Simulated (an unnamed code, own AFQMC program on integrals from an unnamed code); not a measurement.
**AlGeH (singlet): quantum Monte Carlo beside coupled cluster at distance Ge1–Al2 = 3.795 Å, cc-pVDZ**

Aim: compute AlGeH (singlet) with auxiliary-field quantum Monte Carlo on the same integrals as coupled cluster, and set the energies side by side.

Method: cc-pVDZ, frozen cores; program: unnamed code, Gaussian basis, and an in-house AFQMC program on its integrals; all values are calculated.

The runs, in order: PBE (unrestricted); r2SCAN (unrestricted); PBE0 (unrestricted); B3LYP (unrestricted); wB97M-V (unrestricted); B2PLYP (unrestricted); CCSD(T) on RHF; CCSDT(Q) on RHF; Phaseless AFQMC, CISD trial on RHF; Phaseless AFQMC, CISD trial on RHF; Phaseless AFQMC, CID trial on RHF; UHF; CCSD(T) on UHF; CCSDT(Q) on UHF; Phaseless AFQMC, CISD trial on UHF; Phaseless AFQMC, CISD trial on UHF; Phaseless AFQMC, CID trial on UHF.

5 further runs of the same task are left out: 5 that didn't finish.

**1. The system**

The geometry derives from a PBE0/def2-TZVP stationary point (not a proven minimum). One bond is set to the value named and the two fragments are kept rigid. No spin-orbit coupling is included. The filled d shell of Ge may be among the frozen orbitals whatever the setting's name suggests; the logs give the count.

3 atoms, charge 0, spin multiplicity 1.

Atoms are counted from 1 here; the program's logs count them from 0.

Bond lengths: Al2–H3 1.597 Å.

**2. PBE (unrestricted)**

Contents of in.yaml:

```yaml
crystal:
  periodic: [false, false, false]
  atoms:
    - {symbol: Ge, position_ang: [0.000000, 0.000000, 3.062454]}
    - {symbol: Al, position_ang: [0.000000, 0.000000, -0.732546]}
    - {symbol: H, position_ang: [0.000000, 0.000000, -2.329908]}
basis:
  gaussian: {orbitals: cc-pVDZ}
magnetization: {spin_polarized: true, initial_magnetization: 0}
hamiltonian: {xc: {name: PBE}}
output: {orbitals: {seedname: orbitals}}
```

The run is started by

```bash
$ dft run in.yaml --threads 1 --pin off --events-out ev --progress --plain --max-ram 1382MiB
```

Standard output:

```text
Functional definition: PBE
  name "PBE"
  cite "Perdew, Burke & Ernzerhof, Phys. Rev. Lett. 77, 3865 (1996) doi:10.1103/PhysRevLett.77.3865"
  parent pbe
  parameter kappa = 0.804
  parameter beta = 0.06672455060314922
  exchange = pbe_x(kappa = kappa, mu = beta*pi^2/3)
  correlation = pbe_c(beta = beta)
553 factors; integrals over basis functions are off by at most 1.1e-3 eV
mean field evaluation 1: about -63112.8929 eV, gradient 8.2e0 eV
mean field evaluation 2: about -63112.9228 eV, gradient 7.6e0 eV
mean field evaluation 4: about -63113.4004 eV, gradient 3.8e0 eV
mean field evaluation 8: about -63113.5609 eV, gradient 2.2e0 eV
mean field evaluation 16: about -63113.6385 eV, gradient 2.7e-5 eV
mean field evaluation 32: about -63114.2375 eV, gradient 8.9e-1 eV
mean field evaluation 64: about -63114.3799 eV, gradient 5.0e-3 eV
mean field evaluation 96: about -63114.3799 eV, gradient 6.9e-4 eV
mean field evaluation 128: about -63113.8836 eV, gradient 2.1e-1 eV
mean field evaluation 160: about -63114.0611 eV, gradient 2.4e0 eV
mean field evaluation 192: about -63114.0845 eV, gradient 2.3e0 eV
mean field -63114.37987331 eV, -2319.4106798810 hartree, gradient 1.4e-5 eV, S^2 1.004677; 21 other end points of the search recorded, 0 dependent functions left out
reference -63114.37990975 eV, -2319.4106812199 hartree; 23, 23 occupied and 27, 27 virtual orbitals, 553 factors
Total energy: -63114.37990975 eV, -2319.4106812199 hartree
```

Run time: 16 s. Hardware: 1 thread of Arm Neoverse V1, shared host.

From the report: ⟨S²⟩ of the determinant 1.005 (pure singlet: 0.00). The determinant is far from a pure spin state, so its energy mixes those of several spin states (harmless only where they are near-degenerate, as at dissociation).

**3. r2SCAN (unrestricted)**

Changes to in.yaml since step 2:

```diff
@@ -9,3 +9,2 @@
 magnetization: {spin_polarized: true, initial_magnetization: 0}
-hamiltonian: {xc: {name: PBE}}
-output: {orbitals: {seedname: orbitals}}
+hamiltonian: {xc: {name: r2SCAN}}
```

Launched as before.

Standard output, cut to the lines that bear on the results:

```text
Functional definition: r2SCAN
  name "r2SCAN"
  cite "Furness, Kaplan, Ning, Perdew & Sun, J. Phys. Chem. Lett. 11, 8208 (2020) doi:10.1021/acs.jpclett.0c02405"
  cite "Furness, Kaplan, Ning, Perdew & Sun, J. Phys. Chem. Lett. 11, 9248 (2020) doi:10.1021/acs.jpclett.0c03077"
  parent r2scan
[...]
553 factors; integrals over basis functions are off by at most 1.1e-3 eV
[...]
mean field -63125.42415214 eV, -2319.8165496418 hartree, gradient 1.6e-5 eV, S^2 1.010816; 14 other end points of the search recorded, 0 dependent functions left out
reference -63125.42416608 eV, -2319.8165501542 hartree; 23, 23 occupied and 27, 27 virtual orbitals, 553 factors
Total energy: -63125.42416608 eV, -2319.8165501542 hartree
```

Run time: 34 s. Hardware: 1 thread of Arm Neoverse V1, shared host.

From the report: ⟨S²⟩ of the determinant 1.011 (pure singlet: 0.00). The determinant is far from a pure spin state, so its energy mixes those of several spin states (harmless only where they are near-degenerate, as at dissociation).

**4. PBE0 (unrestricted)**

Changes to in.yaml since step 3:

```diff
@@ -9,2 +9,3 @@
 magnetization: {spin_polarized: true, initial_magnetization: 0}
-hamiltonian: {xc: {name: r2SCAN}}
+hamiltonian: {xc: {name: PBE0}}
+output: {orbitals: {seedname: orbitals}}
```

Same command.

Standard output, cut to the lines that bear on the results:

```text
Functional definition: PBE0
  name "PBE0"
  cite "Adamo & Barone, J. Chem. Phys. 110, 6158 (1999) doi:10.1063/1.478522"
  cite "Perdew, Burke & Ernzerhof, Phys. Rev. Lett. 77, 3865 (1996) doi:10.1103/PhysRevLett.77.3865"
  parent pbe
[...]
553 factors; integrals over basis functions are off by at most 1.1e-3 eV
[...]
mean field -63116.39788800 eV, -2319.4848405528 hartree, gradient 5.5e-6 eV, S^2 1.007450; 10 other end points of the search recorded, 0 dependent functions left out
reference -63116.39791494 eV, -2319.4848415430 hartree; 23, 23 occupied and 27, 27 virtual orbitals, 553 factors
Total energy: -63116.39791494 eV, -2319.4848415430 hartree
```

It took 14 s on 1 thread of Arm Neoverse V1, shared host.

From the report: ⟨S²⟩ of the determinant 1.007 (pure singlet: 0.00). The determinant is far from a pure spin state, so its energy mixes those of several spin states (harmless only where they are near-degenerate, as at dissociation).

**5. B3LYP (unrestricted)**

Changes to in.yaml since step 4:

```diff
@@ -9,3 +9,2 @@
 magnetization: {spin_polarized: true, initial_magnetization: 0}
-hamiltonian: {xc: {name: PBE0}}
-output: {orbitals: {seedname: orbitals}}
+hamiltonian: {xc: {name: B3LYP}}
```

The command is unchanged.

Standard output, cut to the lines that bear on the results:

```text
Functional definition: B3LYP
  name "B3LYP"
  cite "Stephens, Devlin, Chabalowski & Frisch, J. Phys. Chem. 98, 11623 (1994) doi:10.1021/j100096a001"
  cite "Becke, Phys. Rev. A 38, 3098 (1988) doi:10.1103/PhysRevA.38.3098"
  cite "Lee, Yang & Parr, Phys. Rev. B 37, 785 (1988) doi:10.1103/PhysRevB.37.785"
  cite "Vosko, Wilk & Nusair, Can. J. Phys. 58, 1200 (1980) doi:10.1139/p80-159"
[...]
553 factors; integrals over basis functions are off by at most 1.1e-3 eV
[...]
mean field -63128.75778910 eV, -2319.9390585405 hartree, gradient 4.0e-6 eV, S^2 1.004911; 12 other end points of the search recorded, 0 dependent functions left out
reference -63128.75801137 eV, -2319.9390667087 hartree; 23, 23 occupied and 27, 27 virtual orbitals, 553 factors
Total energy: -63128.75801137 eV, -2319.9390667087 hartree
```

Run time: 16 s. Hardware: 1 thread of Arm Neoverse V1, shared host.

From the report: ⟨S²⟩ of the determinant 1.005 (pure singlet: 0.00). The determinant is far from a pure spin state, so its energy mixes those of several spin states (harmless only where they are near-degenerate, as at dissociation).

**6. wB97M-V (unrestricted)**

Changes to in.yaml since step 5:

```diff
@@ -9,2 +9,3 @@
 magnetization: {spin_polarized: true, initial_magnetization: 0}
-hamiltonian: {xc: {name: B3LYP}}
+hamiltonian: {xc: {name: wB97M-V}}
+output: {orbitals: {seedname: orbitals}}
```

Launched as before.

Standard output, cut to the lines that bear on the results:

```text
Functional definition: wB97M-V
  name "wB97M-V"
  cite "Mardirossian & Head-Gordon, J. Chem. Phys. 144, 214110 (2016) doi:10.1063/1.4952647"
  cite "Becke, J. Chem. Phys. 107, 8554 (1997) doi:10.1063/1.475007"
  cite "Vydrov & Van Voorhis, J. Chem. Phys. 133, 244103 (2010) doi:10.1063/1.3521275"
  # Of w^i u^j: cxij and so on, Table III.
[...]
  gx(w, u) = 1 - cx + cx01*u + cx10*w
  gss(w, u) = css00 + css04*u^4 + css10*w + css20*w^2 + css43*w^4*u^3
  gos(w, u) = cos00 + cos10*w + (cos20 + cos21*u)*w^2 + (cos60 + cos61*u)*w^6
[...]
      + integral(e_c_pw_mod_opposite_spin*gos(b97_w_opposite, b97_u_opposite)) + vv10(b, c)
553 factors; integrals over basis functions are off by at most 1.1e-3 eV
167 factors; integrals over basis functions are off by at most 1.2e-5 eV
[...]
mean field -63123.23057421 eV, -2319.7359371400 hartree, gradient 1.0e-5 eV, S^2 1.004938; 5 other end points of the search recorded, 0 dependent functions left out
reference -63123.23061515 eV, -2319.7359386444 hartree; 23, 23 occupied and 27, 27 virtual orbitals, 553 factors
Total energy: -63123.23061515 eV, -2319.7359386444 hartree
```

It took 33 s on 1 thread of Arm Neoverse V1, shared host.

From the report: ⟨S²⟩ of the determinant 1.005 (pure singlet: 0.00). The determinant is far from a pure spin state, so its energy mixes those of several spin states (harmless only where they are near-degenerate, as at dissociation).

**7. B2PLYP (unrestricted)**

Changes to in.yaml since step 6:

```diff
@@ -9,3 +9,3 @@
 magnetization: {spin_polarized: true, initial_magnetization: 0}
-hamiltonian: {xc: {name: wB97M-V}}
-output: {orbitals: {seedname: orbitals}}
+hamiltonian: {xc: {name: B2PLYP}}
+correlation: {electrons: outside_noble_gas}
```

The command is unchanged.

Standard output, cut to the lines that bear on the results:

```text
Functional definition: B2PLYP
  name "B2PLYP"
  cite "Grimme, J. Chem. Phys. 124, 034108 (2006) doi:10.1063/1.2148954"
  cite "Becke, Phys. Rev. A 38, 3098 (1988) doi:10.1103/PhysRevA.38.3098"
  cite "Lee, Yang & Parr, Phys. Rev. B 37, 785 (1988) doi:10.1103/PhysRevB.37.785"
[...]
553 factors; integrals over basis functions are off by at most 1.1e-3 eV
[...]
mean field -63111.28687160 eV, -2319.2970141644 hartree, gradient 2.8e-6 eV, S^2 1.010261; 8 other end points of the search recorded, 0 dependent functions left out
19 core orbitals not correlated: weight in the atoms' cores, before any rotation towards them, 1.000 or more for the frozen orbitals, at most 0.000 for the correlated occupied ones
reference -63111.28701303 eV, -2319.2970193621 hartree; 4, 4 occupied and 27, 27 virtual orbitals, 553 factors
second order -3.26096179 eV of doubles, -0.00000000 eV of singles
Total energy: -63112.16747271 eV, -2319.3293756586 hartree
```

Run time: 7 s. Hardware: 1 thread of Arm Neoverse V1, shared host.

From the report: ⟨S²⟩ of the determinant 1.010 (pure singlet: 0.00). The determinant is far from a pure spin state, so its energy mixes those of several spin states (harmless only where they are near-degenerate, as at dissociation).

**8. CCSD(T) on RHF**

Changes to in.yaml since step 7:

```diff
@@ -8,4 +8,3 @@
   gaussian: {orbitals: cc-pVDZ}
-magnetization: {spin_polarized: true, initial_magnetization: 0}
-hamiltonian: {xc: {name: B2PLYP}}
-correlation: {electrons: outside_noble_gas}
+magnetization: {spin_polarized: false}
+correlation: {method: ccsd_t, electrons: outside_noble_gas, hamiltonian_folder: ham}
```

The command is unchanged.

Standard output, cut to the lines that bear on the results:

```text
Functional definition: HF
  name "HF"
  cite "Fock, Z. Phys. 61, 126 (1930) doi:10.1007/BF01340294"
  parent pbe
[...]
553 factors; integrals over basis functions are off by at most 1.1e-3 eV
[...]
mean field -63067.61618256 eV, -2317.6921459434 hartree, gradient 8.6e-6 eV, S^2 0.000000; 12 other end points of the search recorded, 0 dependent functions left out; unrestricted orbitals would lower it
determinant -63067.61618256 eV, -2317.6921459434 hartree, with singles and doubles -63071.67664126 eV, -2317.8413650485 hartree
determinant -63066.78874953 eV, -2317.6617383406 hartree, with singles and doubles -63071.13387560 eV, -2317.8214187784 hartree
determinant -63061.00233661 eV, -2317.4490915876 hartree, with singles and doubles -63065.30644275 eV, -2317.6072645709 hartree
determinant -63067.61618256 eV, -2317.6921459434 hartree, with singles and doubles -63071.69951874 eV, -2317.8422057804 hartree
determinant -63066.78874953 eV, -2317.6617383406 hartree, with singles and doubles -63071.19163560 eV, -2317.8235414190 hartree
[...]
unrestricted determinant -63068.87209713 eV, -2317.7382999526 hartree, S^2 1.0297
19 core orbitals not correlated: weight in the atoms' cores, before any rotation towards them, 1.000 or more for the frozen orbitals, at most 0.000 for the correlated occupied ones
reference -63067.61618256 eV, -2317.6921459434 hartree; 4, 4 occupied and 27, 27 virtual orbitals, 553 factors
second order -2.84572561 eV of doubles, -0.00000000 eV of singles
cycle   1  -4.08333710 eV  change   -9.2e-7 eV  update   4.9e-6
perturbative correction -0.13241194 eV, -0.0048660489 hartree
Total energy: -63071.83193160 eV, -2317.8470718631 hartree
```

Wall time 4.1 s (1 thread of Arm Neoverse V1, shared host).

From the report: correlation -4.2157 eV; T1 0.024; largest double amplitude 0.20.

This run also writes the integrals to the folder ham.

**9. CCSDT(Q) on RHF**

Changes to in.yaml since step 8:

```diff
@@ -9,2 +9,2 @@
 magnetization: {spin_polarized: false}
-correlation: {method: ccsd_t, electrons: outside_noble_gas, hamiltonian_folder: ham}
+correlation: {method: ccsdt_q, electrons: outside_noble_gas}
```

Launched as before.

Standard output, cut to the lines that bear on the results:

```text
Functional definition: HF
  name "HF"
  cite "Fock, Z. Phys. 61, 126 (1930) doi:10.1007/BF01340294"
  parent pbe
[...]
931 factors; integrals over basis functions are off by at most 1.5e-7 eV
[...]
mean field -63067.61620173 eV, -2317.6921466481 hartree, gradient 7.0e-6 eV, S^2 0.000000; 11 other end points of the search recorded, 0 dependent functions left out; unrestricted orbitals would lower it
[...]
determinant -63067.61620173 eV, -2317.6921466481 hartree, with singles and doubles -63071.67666703 eV, -2317.8413659955 hartree
determinant -63066.78876672 eV, -2317.6617389724 hartree, with singles and doubles -63071.13389164 eV, -2317.8214193679 hartree
determinant -63061.00240183 eV, -2317.4490939848 hartree, with singles and doubles -63065.30652668 eV, -2317.6072676554 hartree
determinant -63067.61620173 eV, -2317.6921466481 hartree, with singles and doubles -63071.69955154 eV, -2317.8422069856 hartree
determinant -63066.78876672 eV, -2317.6617389724 hartree, with singles and doubles -63071.19166255 eV, -2317.8235424095 hartree
unrestricted determinant -63068.87211800 eV, -2317.7383007197 hartree, S^2 1.0292
19 core orbitals not correlated: weight in the atoms' cores, before any rotation towards them, 1.000 or more for the frozen orbitals, at most 0.000 for the correlated occupied ones
reference -63067.61620173 eV, -2317.6921466481 hartree; 4, 4 occupied and 27, 27 virtual orbitals, 931 factors
second order -2.84576028 eV of doubles, -0.00000000 eV of singles
cycle   1  -3.56563327 eV  change   -7.2e-1 eV  update   9.7e-2
[...]
cycle  48  -4.32647376 eV  change   -4.8e-7 eV  update   3.1e-7
perturbative correction -0.03162541 eV, -0.0011622125 hartree
WARN: these amplitudes may be one of several solutions (largest doubles amplitude 0.51, level shift 0.00 eV)
Total energy: -63071.97430091 eV, -2317.8523038386 hartree
```

Run time: 8.5 s. Hardware: 1 thread of Arm Neoverse V1, shared host.

From the report: correlation -4.3581 eV; T1 0.036; largest double amplitude 0.51. The report flags that the cluster equations may have other roots.

**10. Phaseless AFQMC, CISD trial on RHF**

It reads the integrals that the CCSD(T) run on this determinant wrote.

The run is started by

```bash
$ afqmc ham --method phaseless --trial cisd --walkers 60 --populations 1 --least-time 40 --time-step 0.005 --steps-per-block 50 --equilibration-blocks 40 --max-blocks 300 --target-error 0.00068 --factor-cut 1e-05 --seed 8192 --release-times 0.24,0.51,0.99,1.62,2.4 --release-step 0.03 --release-every 4 --taylor-order 6
```

Standard output:

```text
orbitals 31  electrons 4 4  factors 203 of 553
reference energy -2317.69214594 Eh
CCSD correlation -0.15005991 Eh in 20 cycles, weight of the determinant in the CISD state 0.7494
energy of the start -2317.842206 Eh
 block  time / (1/Eh)  mean weight  energy / Eh
     1     0.250  0.9996  -2317.839907
     2     0.500  0.9999  -2317.839304
     3     0.750  0.9996  -2317.839485
     4     1.000  0.9993  -2317.840231
     5     1.250  0.9995  -2317.840712
     6     1.500  0.9986  -2317.842275
     7     1.750  1.0001  -2317.842629
     8     2.000  0.9997  -2317.842747
     9     2.250  0.9996  -2317.844166
    10     2.500  0.9989  -2317.842822
    17     4.250  0.9995  -2317.843685
    25     6.250  0.9993  -2317.846631
    33     8.250  1.0010  -2317.841640
    41    10.250  0.9997  -2317.850649
    49    12.250  1.0003  -2317.845605
    57    14.250  0.9978  -2317.843939
    65    16.250  1.0013  -2317.850903
    73    18.250  1.0017  -2317.849445
    81    20.250  1.0015  -2317.854976
    89    22.250  0.9968  -2317.862620
    97    24.250  1.0017  -2317.848805
   105    26.250  0.9980  -2317.850627
   113    28.250  1.0010  -2317.852706
   121    30.250  1.0009  -2317.858659
   129    32.250  0.9998  -2317.843649
   137    34.250  1.0015  -2317.845879
   145    36.250  1.0014  -2317.845445
   153    38.250  1.0012  -2317.844604
   161    40.250  1.0005  -2317.847823
   169    42.250  1.0005  -2317.845089
   177    44.250  1.0017  -2317.845975
   185    46.250  0.9982  -2317.835670
   193    48.250  1.0011  -2317.848848
   201    50.250  1.0005  -2317.845471
   209    52.250  1.0005  -2317.844740
   217    54.250  0.9978  -2317.850015
   225    56.250  1.0001  -2317.842947
   233    58.250  0.9991  -2317.848932
   241    60.250  0.9972  -2317.852308
   249    62.250  0.9995  -2317.864369
   257    64.250  1.0008  -2317.847492
   265    66.250  0.9990  -2317.853242
   273    68.250  0.9985  -2317.846025
   281    70.250  1.0023  -2317.836422
   289    72.250  0.9998  -2317.848093
   297    74.250  1.0013  -2317.845617
   305    76.250  1.0006  -2317.848656
   313    78.250  0.9973  -2317.842553
   321    80.250  1.0014  -2317.841070
   329    82.250  1.0008  -2317.842609
   337    84.250  0.9984  -2317.857715
blocks merged  error / Eh  count
     1  0.000359  300
     2  0.000459  150
     4  0.000598  75
     8  0.000757  37
    16  0.000922  18
    32  0.001021  9
released: time / (1/Eh)  energy / Eh  error  mean overlap
  0.24  -2317.848841  0.000991  1.0014
  0.51  -2317.849431  0.000809  0.9875
  0.99  -2317.849734  0.001070  0.9818
  1.62  -2317.848476  0.001017  0.9924
  2.40  -2317.848878  0.001163  0.9754
energy -2317.848101 +/- 0.000922 Eh
```

Energy -63071.8599 ± 0.0251 eV. Caveats: constraint bias not in the error.

**11. Phaseless AFQMC, CISD trial on RHF (settings varied)**

It reads the integrals that the CCSD(T) run on this determinant wrote.

The run is started by

```bash
$ afqmc ham --method phaseless --trial cisd --walkers 80 --populations 1 --least-time 40 --time-step 0.0025 --steps-per-block 10 --equilibration-blocks 120 --max-blocks 800 --target-error 0.00136 --factor-cut 1e-05 --seed 7834 --release-times 0.2,0.4 --release-step 0.1 --release-every 40 --taylor-order 6
```

Standard output:

```text
orbitals 31  electrons 4 4  factors 203 of 553
reference energy -2317.69214594 Eh
CCSD correlation -0.15005991 Eh in 20 cycles, weight of the determinant in the CISD state 0.7494
energy of the start -2317.842206 Eh
 block  time / (1/Eh)  mean weight  energy / Eh
     1     0.025  1.0003  -2317.841853
     2     0.050  1.0001  -2317.841516
     3     0.075  1.0000  -2317.841235
     4     0.100  0.9999  -2317.841056
     5     0.125  1.0004  -2317.840795
     6     0.150  1.0002  -2317.840574
     7     0.175  0.9999  -2317.840343
     8     0.200  1.0001  -2317.840158
     9     0.225  1.0001  -2317.839999
    10     0.250  0.9998  -2317.839851
    24     0.600  0.9998  -2317.839634
    47     1.175  1.0000  -2317.840889
    70     1.750  0.9996  -2317.841373
    93     2.325  1.0000  -2317.842884
   116     2.900  1.0002  -2317.842882
   139     3.475  0.9993  -2317.842931
   162     4.050  1.0006  -2317.842717
   185     4.625  0.9995  -2317.844229
   208     5.200  0.9999  -2317.846425
   231     5.775  1.0006  -2317.842274
   254     6.350  0.9998  -2317.844550
   277     6.925  1.0000  -2317.844312
   300     7.500  1.0000  -2317.843195
   323     8.075  0.9997  -2317.845738
   346     8.650  0.9998  -2317.850984
   369     9.225  1.0004  -2317.846239
   392     9.800  1.0001  -2317.843687
   415    10.375  1.0006  -2317.841139
   438    10.950  1.0001  -2317.843094
   461    11.525  0.9998  -2317.848432
   484    12.100  1.0000  -2317.848209
   507    12.675  0.9881  -2317.844603
   530    13.250  1.0000  -2317.848796
   553    13.825  0.9997  -2317.848308
   576    14.400  0.9998  -2317.850173
   599    14.975  1.0006  -2317.852890
   622    15.550  1.0001  -2317.846110
   645    16.125  0.9998  -2317.845638
   668    16.700  0.9999  -2317.846602
   691    17.275  1.0000  -2317.846945
   714    17.850  1.0003  -2317.847996
   737    18.425  0.9996  -2317.850425
   760    19.000  1.0015  -2317.846933
   783    19.575  0.9996  -2317.852594
   806    20.150  1.0002  -2317.857009
   829    20.725  0.9997  -2317.847473
   852    21.300  1.0003  -2317.858509
   875    21.875  0.9998  -2317.846347
   898    22.450  1.0002  -2317.848538
blocks merged  error / Eh  count
     1  0.000165  800
     2  0.000229  400
     4  0.000311  200
     8  0.000425  100
    16  0.000567  50
    32  0.000719  25
    64  0.000889  12
released: time / (1/Eh)  energy / Eh  error  mean overlap
  0.20  -2317.848659  0.001013  0.9842
  0.40  -2317.849114  0.000990  0.9820
energy -2317.847214 +/- 0.000719 Eh
```

Energy -63071.8358 ± 0.0196 eV. The run doesn't count as converged. Caveats: constraint bias not in the error; error not settled; halves of the run differ. The error still grows with block length (0.0154 to 0.0242 eV), so the bar may be too small.

(Part 1 of 2 ends here.)
